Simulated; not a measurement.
# Sb2C3: from a guess to a relaxed structure, part 2 of 4

Where does this trial cell of Sb2C3 go when cell and atoms are let free?

DFT PBE, scalar-relativistic, plane waves, PAW. Earlier steps stand in the parts before.

## (3) Rough relaxation on the coarse mesh

Input file input.yaml:

```yaml
crystal:
  lattice:
    - [2.66455818, 1.53838338, 4.74869228]
    - [-2.66455818, 1.53838338, 4.74869228]
    - [0.0, -3.07676677, 4.74869228]
  atoms:
    - { symbol: Sb, position: [0.35184333, 0.35184333, 0.35184333] }
    - { symbol: Sb, position: [0.14815667, 0.14815667, 0.14815667] }
    - { symbol: Sb, position: [0.85184333, 0.85184333, 0.85184333] }
    - { symbol: Sb, position: [0.64815667, 0.64815667, 0.64815667] }
    - { symbol: C, position: [0.03568922, 0.75, 0.46431078] }
    - { symbol: C, position: [0.46431078, 0.03568922, 0.75] }
    - { symbol: C, position: [0.75, 0.46431078, 0.03568922] }
    - { symbol: C, position: [0.25, 0.53568922, 0.96431078] }
    - { symbol: C, position: [0.53568922, 0.96431078, 0.25] }
    - { symbol: C, position: [0.96431078, 0.25, 0.53568922] }
basis:
  ecutwfc: 420
kpoints:
  mp_grid: { grid: [6, 6, 6] }
hamiltonian:
  xc: pbe
scf:
  occupations: { method: gaussian, width: 0.1 }
  lower_state_search: "off"
output:
  forces: true
  stress: true
  eigenvalues: true
relax:
  adjacent_minimum: "off"
  f_tol: 0.04
  max_steps: 70
  cell: { stress_tol: 0.4 }
```

On the command line:

```
dft run input.yaml --threads 1 --pin off --max-ram 2560MiB --backend cpu --events-out ev --progress --plain --runs-dir out
```

The log of the run:

```text
Warning: RAYON_NUM_THREADS=1 ignored (pool sized by the plan → 1); use --threads N
Engine: dft, x86_64-unknown-linux-gnu
Pseudopotentials: kind: paw
Pseudopotential: Sb, paw, valence charge 15, recommended cutoff 420 eV (normal), Sb.paw
Pseudopotential: C, paw, valence charge 4, recommended cutoff 420 eV (normal), C.paw
Functional definition: PBE
  parameter kappa = 0.804
  parameter beta = 0.06672455060314922
  exchange = pbe_x(kappa = kappa, mu = beta*pi^2/3)
  correlation = pbe_c(beta = beta)
Crystal: 10 atoms, lattice volume = 116.793 Å³
Basis set: ecut = 420 eV, 2265 PW (Γ), exchange–correlation on 80×80×80 points (8 copies of the dense FFT grid, shifted against one another)
Bands: 52, of which v1, the nominal top of the filled ones, is band 42 counted from 1 (41 counted from 0)
Symmetry: 12 space group operations
Space group: R-3c (ITA 167), of the structure as read, at distance tolerance 4.9e-5 Å
k-points: 32 of 216
Non-local potential: Sb, projectors of the file, l = 0: 2, l = 1: 2, l = 2: 2, l = 3: 2
Non-local potential: C, projectors of the file, l = 0: 2, l = 1: 2, l = 2: 1
PAW form: soft (Blöchl's): semilocal exchange-correlation on the pseudo side does not see the compensation charge
PAW one-centre angular grid: Sb, 590 points (default); XC on 64 Gauss nodes
PAW one-centre angular grid: C, 110 points (default); XC on 64 Gauss nodes
Initial density: superposition of atomic densities (neutral atoms: chi_scale 0, normalization atom), corrected by the library's trained network
Initial wavefunctions: pseudopotential atomic-orbital guess
Functional: x = pbe(κ = 0.804, μ = 0.2195149727645171), c = pbe(β = 0.06672455060314922)
SCF iter   1: F=—  HF=-27421.134383 eV  |F-HF|=—  |Δ(HF+E_count)|=         —  Δρ=6.69e-3  dr2=3.74e-2  ethr=1.77e-3  ⟨swp⟩=6.3  Hψ=6644  notcnv=0  defer=76
preconditioner: auto → Kerker (q_TF=auto, 2.582 Å⁻¹)  [metal: Δε(μ)=0.016 eV  Ē_g=21.711 eV  σ=0.100 eV  W_gap=0.09  n_scr=26 (ndim 8)  ℏωp=31.5 eV  f_vac=0.003  D(μ)=6.14/eV (n_scr^D=58)]
SCF iter   2: F=—  HF=-27421.126322 eV  |F-HF|=—  |Δ(HF+E_count)|=   8.06e-3  Δρ=3.82e-3  dr2=1.17e-2  ethr=4.45e-5  ⟨swp⟩=2.3  Hψ=3093  notcnv=0  defer=93
SCF iter   3: F=—  HF=-27421.125184 eV  |F-HF|=—  |Δ(HF+E_count)|=   1.14e-3  Δρ=6.43e-4  dr2=3.86e-4  ethr=1.39e-5  ⟨swp⟩=2.0  Hψ=2197  notcnv=0  defer=93
SCF iter   4: F=—  HF=-27421.125150 eV  |F-HF|=—  |Δ(HF+E_count)|=   3.40e-5  Δρ=3.22e-4  dr2=6.41e-5  ethr=4.59e-7  ⟨swp⟩=2.7  Hψ=3167  notcnv=0  defer=93
SCF iter   5: F=—  HF=-27421.125190 eV  |F-HF|=—  |Δ(HF+E_count)|=   3.95e-5  Δρ=6.64e-5  dr2=3.15e-6  ethr=7.63e-8  ⟨swp⟩=2.0  Hψ=2879  notcnv=0  defer=93
SCF iter   6: F=—  HF=-27421.125190 eV  |F-HF|=—  |Δ(HF+E_count)|=   2.17e-7  Δρ=1.48e-5  dr2=3.47e-7  ethr=3.75e-9  ⟨swp⟩=2.0  Hψ=2851  notcnv=0  defer=93
SCF iter   7: F=-27421.125190 eV  HF=-27421.125190 eV  |F-HF|=2.96e-9  |Δ(HF+E_count)|=   5.54e-8  Δρ=4.64e-6  dr2=5.06e-8  ethr=1.19e-10  ⟨swp⟩=11.7  Hψ=7212  notcnv=0
SCF 1 converged in 7 iterations: F = -27421.125190 eV  dr2 = 5.06e-8
relax step   1: F+E_penalty+E_count = -27421.12518973 eV  Δ(F+E_penalty+E_count) = +0.000e0 eV  max|allowed force component| = 3.645e0 eV/Å  Δτ_max = 0.0000 Å  P = +46.047 GPa  Ω = 116.793 Å³  (7 SCF iters, dr2 threshold 1.00e-7 eV, accepted)
Crystal: 10 atoms, lattice volume = 131.859 Å³
Basis set: ecut = 420 eV, 2591 PW (Γ), exchange–correlation on 80×80×80 points (8 copies of the dense FFT grid, shifted against one another)
Initial density: handed on by an earlier stage of this run
Initial wavefunctions: those handed on with the density
iter 1 solved again at ethr=1.58e-3 eV; its pass at ethr=3.10e-3 eV (dr2=1.33e0 eV) is discarded
SCF iter   1: F=—  HF=-27424.573253 eV  |F-HF|=—  |Δ(HF+E_count)|=         —  Δρ=2.90e-2  dr2=1.34e0  ethr=1.58e-3  ⟨swp⟩=1.9  Hψ=9492  notcnv=0
preconditioner: auto → Kerker (q_TF=auto, 2.531 Å⁻¹)  [metal: Δε(μ)=0.021 eV  Ē_g=21.006 eV  σ=0.100 eV  W_gap=0.12  n_scr=34 (ndim 8)  ℏωp=29.6 eV  f_vac=0.006  D(μ)=6.49/eV (n_scr^D=58)]
SCF iter   2: F=—  HF=-27424.281188 eV  |F-HF|=—  |Δ(HF+E_count)|=   2.92e-1  Δρ=1.46e-2  dr2=3.63e-1  ethr=1.58e-3  ⟨swp⟩=2.7  Hψ=2408  notcnv=0
SCF iter   3: F=—  HF=-27424.183012 eV  |F-HF|=—  |Δ(HF+E_count)|=   9.82e-2  Δρ=2.17e-3  dr2=7.11e-3  ethr=4.32e-4  ⟨swp⟩=2.1  Hψ=2614  notcnv=0
SCF iter   4: F=—  HF=-27424.184882 eV  |F-HF|=—  |Δ(HF+E_count)|=   1.87e-3  Δρ=6.49e-4  dr2=1.03e-3  ethr=8.46e-6  ⟨swp⟩=2.2  Hψ=2321  notcnv=0
SCF iter   5: F=—  HF=-27424.185117 eV  |F-HF|=—  |Δ(HF+E_count)|=   2.35e-4  Δρ=2.43e-4  dr2=1.36e-4  ethr=1.22e-6  ⟨swp⟩=2.6  Hψ=2816  notcnv=0
SCF iter   6: F=—  HF=-27424.185145 eV  |F-HF|=—  |Δ(HF+E_count)|=   2.83e-5  Δρ=6.55e-5  dr2=8.96e-6  ethr=1.62e-7  ⟨swp⟩=2.0  Hψ=2314  notcnv=0
SCF iter   7: F=-27424.185150 eV  HF=-27424.185149 eV  |F-HF|=2.62e-7  |Δ(HF+E_count)|=   3.99e-6  Δρ=2.16e-5  dr2=8.77e-7  ethr=1.19e-9  ⟨swp⟩=8.6  Hψ=7881  notcnv=0
SCF 2 converged in 7 iterations: F = -27424.185150 eV  dr2 = 8.77e-7
relax step   2: F+E_penalty+E_count = -27424.18514973 eV  Δ(F+E_penalty+E_count) = -3.060e0 eV  max|allowed force component| = 8.880e-1 eV/Å  Δτ_max = 0.0513 Å  P = +12.567 GPa  Ω = 131.859 Å³  energy of the carried Pulay correction = -3.168e-2 eV  (7 SCF iters, dr2 threshold 1.00e-6 eV, accepted)
Crystal: 10 atoms, lattice volume = 138.701 Å³
Basis set: ecut = 420 eV, 2717 PW (Γ), exchange–correlation on 80×80×80 points (8 copies of the dense FFT grid, shifted against one another)
iter 1 solved again at ethr=2.17e-4 eV; its pass at ethr=3.10e-3 eV (dr2=1.82e-1 eV) is discarded
SCF iter   1: F=—  HF=-27424.602348 eV  |F-HF|=—  |Δ(HF+E_count)|=         —  Δρ=1.05e-2  dr2=1.89e-1  ethr=2.17e-4  ⟨swp⟩=2.2  Hψ=7838  notcnv=0
preconditioner: auto → Kerker (q_TF=auto, 2.510 Å⁻¹)  [metal: Δε(μ)=0.027 eV  Ē_g=9.529 eV  σ=0.100 eV  W_gap=0.15  n_scr=34 (ndim 8)  ℏωp=20.9 eV  f_vac=0.001  D(μ)=7.41/eV (n_scr^D=64)]
SCF iter   2: F=—  HF=-27424.562257 eV  |F-HF|=—  |Δ(HF+E_count)|=   4.01e-2  Δρ=5.36e-3  dr2=5.28e-2  ethr=2.17e-4  ⟨swp⟩=1.9  Hψ=2047  notcnv=0
SCF iter   3: F=—  HF=-27424.548303 eV  |F-HF|=—  |Δ(HF+E_count)|=   1.40e-2  Δρ=8.34e-4  dr2=1.18e-3  ethr=6.29e-5  ⟨swp⟩=2.0  Hψ=2279  notcnv=0
SCF iter   4: F=—  HF=-27424.548520 eV  |F-HF|=—  |Δ(HF+E_count)|=   2.16e-4  Δρ=2.36e-4  dr2=1.53e-4  ethr=1.40e-6  ⟨swp⟩=2.3  Hψ=2292  notcnv=0
SCF iter   5: F=—  HF=-27424.548534 eV  |F-HF|=—  |Δ(HF+E_count)|=   1.41e-5  Δρ=8.86e-5  dr2=1.85e-5  ethr=1.83e-7  ⟨swp⟩=2.2  Hψ=2531  notcnv=0
SCF iter   6: F=—  HF=-27424.548538 eV  |F-HF|=—  |Δ(HF+E_count)|=   4.58e-6  Δρ=2.62e-5  dr2=1.48e-6  ethr=2.21e-8  ⟨swp⟩=2.2  Hψ=2480  notcnv=0
SCF iter   7: F=-27424.548539 eV  HF=-27424.548539 eV  |F-HF|=6.75e-8  |Δ(HF+E_count)|=   6.61e-7  Δρ=8.12e-6  dr2=1.33e-7  ethr=1.19e-9  ⟨swp⟩=7.2  Hψ=6636  notcnv=0
SCF 3 converged in 7 iterations: F = -27424.548539 eV  dr2 = 1.33e-7
relax step   3: F+E_penalty+E_count = -27424.54853901 eV  Δ(F+E_penalty+E_count) = -3.634e-1 eV  max|allowed force component| = 3.884e-1 eV/Å  Δτ_max = 0.0170 Å  P = +3.205 GPa  Ω = 138.701 Å³  energy of the carried Pulay correction = -4.484e-2 eV  (7 SCF iters, dr2 threshold 1.00e-6 eV, accepted)
[... 11 lines left out ...]
relax step   4: F+E_penalty+E_count = -27424.58206220 eV  Δ(F+E_penalty+E_count) = -3.352e-2 eV  max|allowed force component| = 1.361e-1 eV/Å  Δτ_max = 0.0170 Å  P = -0.321 GPa  Ω = 141.904 Å³  energy of the carried Pulay correction = -5.076e-2 eV  (6 SCF iters, dr2 threshold 1.00e-6 eV, accepted)
[... 12 lines left out ...]
relax step   5: F+E_penalty+E_count = -27424.58713992 eV  Δ(F+E_penalty+E_count) = -5.078e-3 eV  max|allowed force component| = 5.588e-2 eV/Å  Δτ_max = 0.0135 Å  P = -0.124 GPa  Ω = 141.736 Å³  energy of the carried Pulay correction = -5.045e-2 eV  (6 SCF iters, dr2 threshold 1.00e-6 eV, accepted)
[... 10 lines left out ...]
relax step   6: F+E_penalty+E_count = -27424.58979293 eV  Δ(F+E_penalty+E_count) = -2.653e-3 eV  max|allowed force component| = 1.010e-2 eV/Å  Δτ_max = 0.0072 Å  P = -0.017 GPa  Ω = 141.581 Å³  energy of the carried Pulay correction = -5.017e-2 eV  (6 SCF iters, dr2 threshold 1.95e-7 eV, accepted)
[... 12 lines left out ...]
relax step   7: F+E_penalty+E_count = -27424.68155935 eV  Δ(F+E_penalty+E_count) = -9.177e-2 eV  max|allowed force component| = 1.047e-2 eV/Å  Δτ_max = 0.0000 Å  P = +0.606 GPa  Ω = 141.581 Å³  stress off target by 6.20e-1 GPa  SCF on the basis re-selected at this cell (its energy is not comparable with the rows above)  (6 SCF iters)
[... 12 lines left out ...]
relax step   8: F+E_penalty+E_count = -27424.68142788 eV  Δ(F+E_penalty+E_count) = +1.315e-4 eV  max|allowed force component| = 1.941e-2 eV/Å  Δτ_max = 0.0028 Å  P = -0.077 GPa  Ω = 142.381 Å³  energy of the carried Pulay correction = -1.348e-3 eV  (6 SCF iters, dr2 threshold 9.62e-7 eV, accepted)
iter 1 solved again at ethr=1.52e-7 eV; its pass at ethr=3.10e-3 eV (dr2=1.27e-4 eV) is discarded
SCF iter   1: F=—  HF=-27424.682678 eV  |F-HF|=—  |Δ(HF+E_count)|=         —  Δρ=2.11e-5  dr2=1.18e-7  ethr=1.52e-7  ⟨swp⟩=3.0  Hψ=10481  notcnv=0
preconditioner: auto → Kerker (q_TF=auto, 2.499 Å⁻¹)  [metal: Δε(μ)=0.028 eV  Ē_g=9.343 eV  σ=0.100 eV  W_gap=0.16  n_scr=34 (ndim 8)  ℏωp=20.6 eV  f_vac=0.001  D(μ)=7.75/eV (n_scr^D=64)]
SCF iter   2: F=—  HF=-27424.682754 eV  |F-HF|=—  |Δ(HF+E_count)|=   7.62e-5  Δρ=1.13e-5  dr2=3.67e-8  ethr=1.41e-10  ⟨swp⟩=2.9  Hψ=3163  notcnv=0
iter 3 did not close the SCF: its close was put off for the readings that it lacked (scf_convergence_deferred on its scf_iter line)
SCF iter   3: F=-27424.682754 eV  HF=-27424.682754 eV  |F-HF|=0.00e0  |Δ(HF+E_count)|=   9.10e-8  Δρ=1.59e-6  dr2=3.60e-9  ethr=4.37e-11  ⟨swp⟩=2.0  Hψ=2370  notcnv=0
iter 4 did not close the SCF: its close was put off for the readings that it lacked (scf_convergence_deferred on its scf_iter line)
SCF iter   4: F=-27424.682754 eV  HF=-27424.682754 eV  |F-HF|=1.75e-10  |Δ(HF+E_count)|=  4.44e-10  Δρ=7.59e-7  dr2=1.44e-9  ethr=4.29e-12  ⟨swp⟩=2.1  Hψ=2990  notcnv=0
iter 5 did not close the SCF: its close was put off for the readings that it lacked (scf_convergence_deferred on its scf_iter line)
SCF iter   5: F=-27424.682754 eV  HF=-27424.682754 eV  |F-HF|=4.73e-11  |Δ(HF+E_count)|=  4.95e-10  Δρ=3.67e-7  dr2=1.60e-10  ethr=1.72e-12  ⟨swp⟩=2.0  Hψ=2362  notcnv=0
SCF iter   6: F=-27424.682754 eV  HF=-27424.682754 eV  |F-HF|=1.09e-11  |Δ(HF+E_count)|=  1.46e-11  Δρ=1.16e-7  dr2=1.56e-11  ethr=1.00e-12  ⟨swp⟩=2.7  Hψ=4322  notcnv=0
SCF 9 converged in 6 iterations: F = -27424.682754 eV  dr2 = 1.56e-11
relax step   9: F+E_penalty+E_count = -27424.68275406 eV  Δ(F+E_penalty+E_count) = -1.326e-3 eV  max|allowed force component| = 1.931e-2 eV/Å  Δτ_max = 0.0000 Å  P = -0.075 GPa  Ω = 142.381 Å³  stress off target by 1.03e-1 GPa  SCF on the basis re-selected at this cell (its energy is not comparable with the rows above)  (6 SCF iters)
basis re-selected at this cell: Δ(F+E_penalty+E_count) = -1.326e-3 eV, ΔP = +0.002 GPa vs the last step (what re-selecting the basis moved, of the pressure what is left beyond the Pulay correction that the steps carried, after the strain that the cell walked since its last selection, with what the two solves' SCF thresholds leave and, on support functions, any second-order correction that the steps lacked; it is no measure of the basis error at this ecutwfc). This SCF's stress stands 1.03e-1 GPa from its target on what of the cell is left free (relax.cell.stress_tol is 4.00e-1 GPa) and its largest allowed force component is 1.93e-2 eV/Å (relax.f_tol is 4.00e-2 eV/Å): within both
SCF converged after 6 iterations
Free energy (F): -27424.682754 eV
Harris-Foulkes:  -27424.682754 eV  (|F-HF|=1.09e-11)
Internal energy: -27424.644008 eV  (E = F + TS)
E sigma→0 (E₀):  -27424.663381 eV
Entropy (-TS):   -0.038746 eV (-3.875 meV/atom)
Fermi energy:    11.224615 eV
--- Per-component energies (eV) ---
  E_band       = -477.530303
  E_kinetic    = 1337.598996
  E_local      = -6384.430397  (includes V_loc(G=0)·N_el)
  E_nonlocal   = 1631.124857
  E_hartree    = 2857.023626
  E_xc         = -835.280665
  E_vxc        = -734.257409  (∫ρ·V_xc dr)
  E_paw        = -18909.773219  (= ΣΔE_a)
  E_vpaw       = -2041.613587  (= ΣTr[D̂ρ^β])
  E_aug_tail   = 0.000025  (compensation charges beyond the density's cutoff)
  E_ewald      = -7120.907232
  E_smearing   = -0.038746  (= −TS)
  E_closure    = 0.000000  (closes the sum)
  Σ components = -27424.682754   (vs F -27424.682754, Δ=0.00e0)
--- Forces (eV/Å), atoms counted from 1 ---
  atom   1  Sb    -0.00000000    -0.00000000     0.01931262
  atom   2  Sb    -0.00000000     0.00000000    -0.01931262
  atom   3  Sb     0.00000000    -0.00000000     0.01931262
  atom   4  Sb     0.00000000     0.00000000    -0.01931262
  atom   5  C      0.00744018     0.01288676     0.00000000
  atom   6  C     -0.01488035    -0.00000000     0.00000000
  atom   7  C      0.00744018    -0.01288676    -0.00000000
  atom   8  C     -0.00744018     0.01288676     0.00000000
  atom   9  C      0.01488035     0.00000000    -0.00000000
  atom  10  C     -0.00744018    -0.01288676    -0.00000000
  max |Σ_I F_I| component: 1.39e-17 eV/Å
--- Stress (GPa, compression-positive) ---
       -0.103378      -0.000000       0.000000
       -0.000000      -0.103378      -0.000000
        0.000000      -0.000000      -0.018572
  P = ⅓ Tr σ = -0.0751 GPa (-0.751 kbar)
--- Band table (eV; the first three rows and the last of 32) ---
  k-point 0: bands = ["-17.8561", "-17.8561", "-17.8461", "-17.8431", "-17.8431", "-17.8333", "-17.8330", "-17.8330", "-17.8146", "-17.8146", "-17.8010", "-17.7960", "-17.7960", "-17.7943", "-17.7943", "-17.7934", "-17.7934", "-17.7774", "-17.7774", "-17.7768", "-4.1172", "0.3058", "0.6578", "0.8222", "0.8222", "1.1741", "2.0035", "2.0035", "3.1766", "4.9368", "4.9368", "5.7107", "6.9813", "6.9813", "7.1545", "10.1030", "10.1030", "10.1329", "11.0460", "11.0460", "11.5475", "11.5475", "11.6704", "11.6704", "12.2672", "14.0696", "14.2746", "16.3586", "16.3586", "16.4441", "16.8178", "16.8178"]
  k-point 1: bands = ["-17.8581", "-17.8569", "-17.8464", "-17.8458", "-17.8408", "-17.8371", "-17.8337", "-17.8258", "-17.8156", "-17.8150", "-17.8027", "-17.7993", "-17.7983", "-17.7969", "-17.7949", "-17.7878", "-17.7847", "-17.7798", "-17.7767", "-17.7765", "-3.9523", "-0.3637", "0.2157", "0.6827", "0.8536", "1.8677", "2.0454", "2.1202", "2.8572", "5.3850", "5.5357", "5.8259", "6.8886", "7.5461", "7.8977", "8.8139", "9.8329", "9.8928", "10.7799", "10.7936", "11.0223", "11.2036", "11.7149", "11.8501", "13.3052", "14.2517", "14.5912", "15.7001", "16.1110", "16.4796", "16.8419", "17.2129"]
  k-point 2: bands = ["-17.8591", "-17.8587", "-17.8520", "-17.8476", "-17.8402", "-17.8390", "-17.8250", "-17.8215", "-17.8159", "-17.8152", "-17.8059", "-17.8055", "-17.8008", "-17.7990", "-17.7933", "-17.7854", "-17.7811", "-17.7771", "-17.7755", "-17.7741", "-3.4616", "-1.5925", "0.0894", "0.4145", "0.9894", "1.4474", "2.1731", "2.5798", "3.2844", "5.7308", "6.2944", "6.7531", "7.5202", "7.5733", "8.5282", "8.6758", "8.9660", "9.2751", "10.3356", "10.4048", "10.6021", "10.7941", "11.5633", "11.8451", "14.0303", "14.1185", "14.2137", "15.2441", "16.3521", "16.3924", "16.9156", "16.9955"]
  k-point 31: bands = ["-17.8522", "-17.8522", "-17.8522", "-17.8522", "-17.8443", "-17.8443", "-17.8234", "-17.8234", "-17.8234", "-17.8234", "-17.7989", "-17.7989", "-17.7989", "-17.7989", "-17.7843", "-17.7843", "-17.7793", "-17.7793", "-17.7793", "-17.7793", "-2.8992", "-2.8992", "1.2059", "1.2059", "1.2059", "1.2059", "1.7346", "1.7346", "5.1191", "5.1191", "6.7380", "6.7380", "6.7380", "6.7380", "8.1508", "8.1508", "9.4850", "9.4850", "9.4850", "9.4850", "11.5489", "11.5489", "11.5489", "11.5489", "13.2324", "13.2324", "14.7263", "14.7263", "16.6559", "16.6559", "18.0505", "18.0505"]
--- Relaxed structure (7 steps of the walk, 7 accepted, 2 SCFs on fresh bases) ---
  F+E_penalty+E_count = -27424.68275406 eV   max|allowed force component| = 1.931e-2 eV/Å   (the final SCF, on the basis selected at the relaxed cell)
  cell:  # Å, volume = 142.3808 Å³
    - [2.841154102513007, 1.6403410841080064, 5.091797324320108]
    - [-2.841154102513007, 1.6403410841080064, 5.091797324320108]
    - [7.802336267928018e-34, -3.2806821735772753, 5.091797322592958]
  atoms:
    - { symbol: Sb, position: [0.35725740926169075, 0.35725740926169075, 0.35725740926169075] }
    - { symbol: Sb, position: [0.14274259073830928, 0.14274259073830928, 0.14274259073830925] }
    - { symbol: Sb, position: [0.8572574092616908, 0.8572574092616908, 0.8572574092616907] }
    - { symbol: Sb, position: [0.6427425907383092, 0.6427425907383092, 0.6427425907383092] }
    - { symbol: C, position: [0.03943774689473589, 0.75, 0.4605622531052638] }
    - { symbol: C, position: [0.4605622531052639, 0.039437746894736, 0.75] }
    - { symbol: C, position: [0.75, 0.46056225310526394, 0.03943774689473595] }
    - { symbol: C, position: [0.25, 0.539437746894736, 0.960562253105264] }
    - { symbol: C, position: [0.5394377468947358, 0.9605622531052639, 0.24999999999999983] }
    - { symbol: C, position: [0.9605622531052642, 0.2500000000000001, 0.5394377468947362] }
```

Wall time 4.5 min (1 thread of AMD EPYC (Zen 3), shared host); peak memory 0.55 GiB.

The steps of the relaxation:

```
step  E - E(step 1) (eV/cell)  largest force component (eV/Å)  pressure (GPa)  volume (Å³)
   1                   0.0000                          3.6451           46.05       116.79
   2                  -3.0600                          0.8880           12.57       131.86
   3                  -3.4233                          0.3884            3.20       138.70
   4                  -3.4569                          0.1361           -0.32       141.90
   5                  -3.4620                          0.0559           -0.12       141.74
   6                  -3.4646                          0.0101           -0.02       141.58
   7                  -3.5564                          0.0105            0.61       141.58
   8                  -3.5562                          0.0194           -0.08       142.38
   9                  -3.5576                          0.0193           -0.08       142.38
```

Step 1 is the start. Steps 7, 9 each repeat the geometry before them on a plane-wave basis chosen anew, so the energy can jump there without any move.

Lengths and angles in the start's conventional setting:

|  | before | after | change |
| --- | --- | --- | --- |
| a (Å) | 5.329 | 5.682 | +6.6 % |
| b (Å) | 5.329 | 5.682 | +6.6 % |
| c (Å) | 14.246 | 15.275 | +7.2 % |
| volume (Å³/atom) | 11.68 | 14.24 | +21.9 % |
| shortest distance (Å) | 2.103 | 2.224 | +5.7 % |
| space group (0.01 Å) | R-3c | R-3c | same |

Forces and stress were held to the start's 12 operations: a distortion of lower symmetry was not tested.

(Part 2 of 4 ends here.)
